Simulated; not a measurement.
AlInSb2, 4 atoms in the cell. The typed cell holds 4 atoms: a = 7.856 Å, b = 7.856 Å, c = 7.856 Å, α = 33.69°, β = 33.69°, γ = 33.69°. The cell comes from a database or a generator and needn't be the stable form of this composition. The cell isn't the ideal one: atoms moved at random, drawn with an rms of 0.05 Å.

| Item | Value |
| --- | --- |
| Program | unnamed code |
| Task | single point |
| Functional | PBE |
| Potentials or basis | built-in PAW |
| Cutoff | 420 eV (not typed: the program's choice for these potentials) |
| k mesh | 7 × 7 × 7 |
| Occupations | fermi-dirac, width 0.05 eV |
| Spin | no spin polarisation |

Potentials or basis: built-in PAW.

Command:

```sh
$ dft run input.yaml --threads 2 --pin off --max-ram 5120MiB --backend cpu --events-out ev --progress --plain --runs-dir out
```

Hardware: 2 threads of AMD EPYC 7B13 (Zen 3), on a shared host.

**Question.** Estimate the wall time of this run.

**Answer.** Wall time 20 s on 2 threads of AMD EPYC 7B13 (Zen 3) (shared host), peak memory 0.79 GiB. Counts: scf iterations 7, plane waves 2587, k points 172, bands 28.
